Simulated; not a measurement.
# C8H7N: a spread of methods and bases, part 2 of 2

Gaussian basis; the settings change from run to run. The steps go on from the part before.

### 9 B2GP-PLYP/def2-SVP

This run has unrestricted orbitals, coordinates scaled by 1.12, high accuracy.

Contents of in.yaml:

```yaml
crystal:
  periodic: [false, false, false]
  atoms:
    - {symbol: C, position_ang: [0.475087, -1.585321, 1.817065]}
    - {symbol: C, position_ang: [1.697470, -1.559240, 0.831686]}
    - {symbol: C, position_ang: [1.698798, -0.652211, -0.420084]}
    - {symbol: C, position_ang: [0.441748, 0.233862, -0.665641]}
    - {symbol: N, position_ang: [0.129184, 1.226479, -1.791604]}
    - {symbol: C, position_ang: [-1.259064, 1.839688, -1.558916]}
    - {symbol: C, position_ang: [-1.868619, 1.259724, -0.285737]}
    - {symbol: C, position_ang: [-0.803655, 0.226337, 0.312026]}
    - {symbol: C, position_ang: [-0.769537, -0.704898, 1.569690]}
    - {symbol: H, position_ang: [0.514153, -2.311919, 2.788674]}
    - {symbol: H, position_ang: [2.659189, -2.264637, 1.057418]}
    - {symbol: H, position_ang: [2.645708, -0.634123, -1.180450]}
    - {symbol: H, position_ang: [0.808395, 1.468396, -2.652667]}
    - {symbol: H, position_ang: [-1.708374, 2.653083, -2.331483]}
    - {symbol: H, position_ang: [-2.951457, 1.538183, 0.171305]}
    - {symbol: H, position_ang: [-1.709028, -0.733406, 2.338718]}
basis:
  gaussian: {orbitals: def2-SVP}
magnetization: {spin_polarized: true, initial_magnetization: 0}
hamiltonian: {xc: {name: B2GP-PLYP}}
accuracy: high
output: {forces: true}
```

Command:

```
> dft run in.yaml --threads 2 --pin off --events-out ev --progress --plain --max-ram 32768MiB --backend cpu
```

What it wrote, cut to the lines that bear on the results:

```text
Functional definition: B2GP-PLYP
  name "B2GP-PLYP"
  cite "Karton, Tarnopolsky, Lamère, Schatz & Martin, J. Phys. Chem. A 112, 12868 (2008) doi:10.1021/jp801805p"
  cite "Becke, Phys. Rev. A 38, 3098 (1988) doi:10.1103/PhysRevA.38.3098"
  cite "Lee, Yang & Parr, Phys. Rev. B 37, 785 (1988) doi:10.1103/PhysRevB.37.785"
[...]
4004 factors; integrals over basis functions are off by at most 3.2e-8 eV
[...]
mean field -9858.70685810 eV, -362.3007945637 hartree, gradient 5.5e-8 eV, S^2 0.832643; 3 other end points of the search recorded, 0 dependent functions left out
9 core orbitals not correlated: weight in the atoms' cores, before any rotation towards them, 1.000 or more for the frozen orbitals, at most 0.000 for the correlated occupied ones
reference -9858.70688301 eV, -362.3007954792 hartree; 22, 22 occupied and 130, 130 virtual orbitals, 4004 factors
[...]
Atom 6 at    -1.868619     1.259724    -0.285737 Å, force     3.046672     0.396932    -2.914098 eV/Å
Atom 7 at    -0.803655     0.226337     0.312026 Å, force     1.586276    -0.206150    -0.947245 eV/Å
Atom 8 at    -0.769537    -0.704898     1.569690 Å, force     2.458430    -0.300670    -1.494933 eV/Å
Atom 9 at     0.514153    -2.311919     2.788674 Å, force    -0.110089     1.974903    -2.637807 eV/Å
Atom 10 at     2.659189    -2.264637     1.057418 Å, force    -2.601063     1.923708    -0.632360 eV/Å
Atom 11 at     2.645708    -0.634123    -1.180450 Å, force    -2.586457    -0.036450     2.059015 eV/Å
Atom 12 at     0.808395     1.468396    -2.652667 Å, force    -2.304333    -0.825788     2.928247 eV/Å
Atom 13 at    -1.708374     2.653083    -2.331483 Å, force     1.329055    -2.252220     2.073099 eV/Å
Atom 14 at    -2.951457     1.538183     0.171305 Å, force     2.991775    -0.749138    -1.290623 eV/Å
Atom 15 at    -1.709028    -0.733406     2.338718 Å, force     2.550328     0.085667    -2.099021 eV/Å
Dipole moment:     0.110256     0.264628    -0.450501 e Å
```

It took 2.3 min on 2 threads of AMD EPYC 7R13, shared host; peak memory 1.5 GiB.

Largest force 4.284 eV/Å, dipole 2.56 D, ⟨S²⟩ 0.833. The spin excess of 0.83 shows a contaminated determinant.

### 10 r2SCAN/6-31++G**

Set apart from the defaults: coordinates scaled by 1.25.

Contents of in.yaml:

```yaml
crystal:
  periodic: [false, false, false]
  atoms:
    - {symbol: C, position_ang: [0.530231, -1.769331, 2.027975]}
    - {symbol: C, position_ang: [1.894497, -1.740223, 0.928221]}
    - {symbol: C, position_ang: [1.895980, -0.727914, -0.468844]}
    - {symbol: C, position_ang: [0.493022, 0.261006, -0.742903]}
    - {symbol: N, position_ang: [0.144179, 1.368838, -1.999558]}
    - {symbol: C, position_ang: [-1.405205, 2.053223, -1.739862]}
    - {symbol: C, position_ang: [-2.085512, 1.405942, -0.318903]}
    - {symbol: C, position_ang: [-0.896937, 0.252608, 0.348243]}
    - {symbol: C, position_ang: [-0.858858, -0.786717, 1.751886]}
    - {symbol: H, position_ang: [0.573831, -2.580267, 3.112360]}
    - {symbol: H, position_ang: [2.967844, -2.527497, 1.180154]}
    - {symbol: H, position_ang: [2.952799, -0.707726, -1.317467]}
    - {symbol: H, position_ang: [0.902227, 1.638835, -2.960566]}
    - {symbol: H, position_ang: [-1.906667, 2.961030, -2.602101]}
    - {symbol: H, position_ang: [-3.294037, 1.716722, 0.191189]}
    - {symbol: H, position_ang: [-1.907398, -0.818533, 2.610177]}
basis:
  gaussian: {orbitals: "6-31++G**"}
hamiltonian: {xc: {name: r2SCAN}}
output: {forces: true}
```

Launched as before.

What it wrote, cut to the lines that bear on the results:

```text
Functional definition: r2SCAN
  name "r2SCAN"
  cite "Furness, Kaplan, Ning, Perdew & Sun, J. Phys. Chem. Lett. 11, 8208 (2020) doi:10.1021/acs.jpclett.0c02405"
  cite "Furness, Kaplan, Ning, Perdew & Sun, J. Phys. Chem. Lett. 11, 9248 (2020) doi:10.1021/acs.jpclett.0c03077"
  parent r2scan
[...]
2146 factors; their error is unknown
[...]
mean field -9873.42730735 eV, -362.8417610957 hartree, gradient 4.0e-5 eV, S^2 0.000000; 0 other end points of the search recorded, 0 dependent functions left out
[...]
reference -9873.42735641 eV, -362.8417628987 hartree; 31, 31 occupied and 182, 182 virtual orbitals, 2146 factors
Total energy: -9873.42735641 eV, -362.8417628987 hartree
Atom 0 at     0.530231    -1.769331     2.027975 Å, force    -0.353929     1.414195    -1.675249 eV/Å
Atom 1 at     1.894497    -1.740223     0.928221 Å, force    -1.642509     1.369017    -0.612131 eV/Å
[...]
Atom 6 at    -2.085512     1.405942    -0.318903 Å, force     2.853808    -0.006997    -2.207126 eV/Å
Atom 7 at    -0.896937     0.252608     0.348243 Å, force     1.237816     0.081890    -1.073850 eV/Å
Atom 8 at    -0.858858    -0.786717     1.751886 Å, force     1.885904    -0.228999    -1.149009 eV/Å
Atom 9 at     0.573831    -2.580267     3.112360 Å, force    -0.166848     2.811065    -3.746756 eV/Å
Atom 10 at     2.967844    -2.527497     1.180154 Å, force    -3.694724     2.740556    -0.909326 eV/Å
Atom 11 at     2.952799    -0.707726    -1.317467 Å, force    -3.687575    -0.044700     2.925588 eV/Å
Atom 12 at     0.902227     1.638835    -2.960566 Å, force    -3.265750    -1.165784     4.143769 eV/Å
Atom 13 at    -1.906667     2.961030    -2.602101 Å, force     1.903653    -3.217294     2.957577 eV/Å
Atom 14 at    -3.294037     1.716722     0.191189 Å, force     4.282419    -1.070297    -1.850247 eV/Å
Atom 15 at    -1.907398    -0.818533     2.610177 Å, force     3.620255     0.138258    -3.002580 eV/Å
Dipole moment:     0.053651     0.178936    -0.288360 e Å
```

Wall time 13 s (2 threads of AMD EPYC 7R13, shared host).

Largest force 5.403 eV/Å, dipole 1.65 D.

### 11 The runs in one table

```
                level  charge  multiplicity  geometry  functions  energy (eV)     time
    B2GP-PLYP/pcseg-2       0             1   relaxed        368    -9892.597     15 s
 wB97M-V/ANO-RCC-VTZP       0             1    shaken        368    -9903.216     20 s
 PBE-QIDH/aug-cc-pVDZ       0             1   relaxed        270    -9885.915     41 s
        PBEsol/6-31G*       1             2   relaxed        149    -9838.973    3.8 s
       revPBE/cc-pVTZ       0             1   relaxed        368    -9901.790      9 s
      wB97X-V/pcseg-2       0             1   relaxed        368    -9900.591      9 s
B2GP-PLYP/aug-cc-pVTZ       1             2   relaxed        575    -9885.263     34 s
   B2GP-PLYP/def2-SVP       0             1    scaled        161    -9872.487  2.3 min
     r2SCAN/6-31++G**       0             1    scaled        213    -9873.427     13 s
```

### 12 Summary of results

The summary covers parts 1 to 2.

| quantity | value |
| --- | --- |
| runs | 9 |
| quickest | PBEsol/6-31G*, 3.8 s |
| slowest | B2GP-PLYP/def2-SVP, 2.3 min |
| spread of total energies, same state and geometry | 15.9 eV |
| dipole, same state and geometry | 2.18 to 2.24 D |

**Reading.** Run time spans a factor of 36, from PBEsol/6-31G* to B2GP-PLYP/def2-SVP. The jobs differ in tasks and options as well as level. The totals spread over 16 eV; they can't be compared across methods or bases. At the PBE0-D4/def2-TZVP geometry and in the same state, runs without warnings or point charges leave forces up to 0.85 eV/Å (revPBE/cc-pVTZ), against 6.0 eV/Å where the atoms were moved.
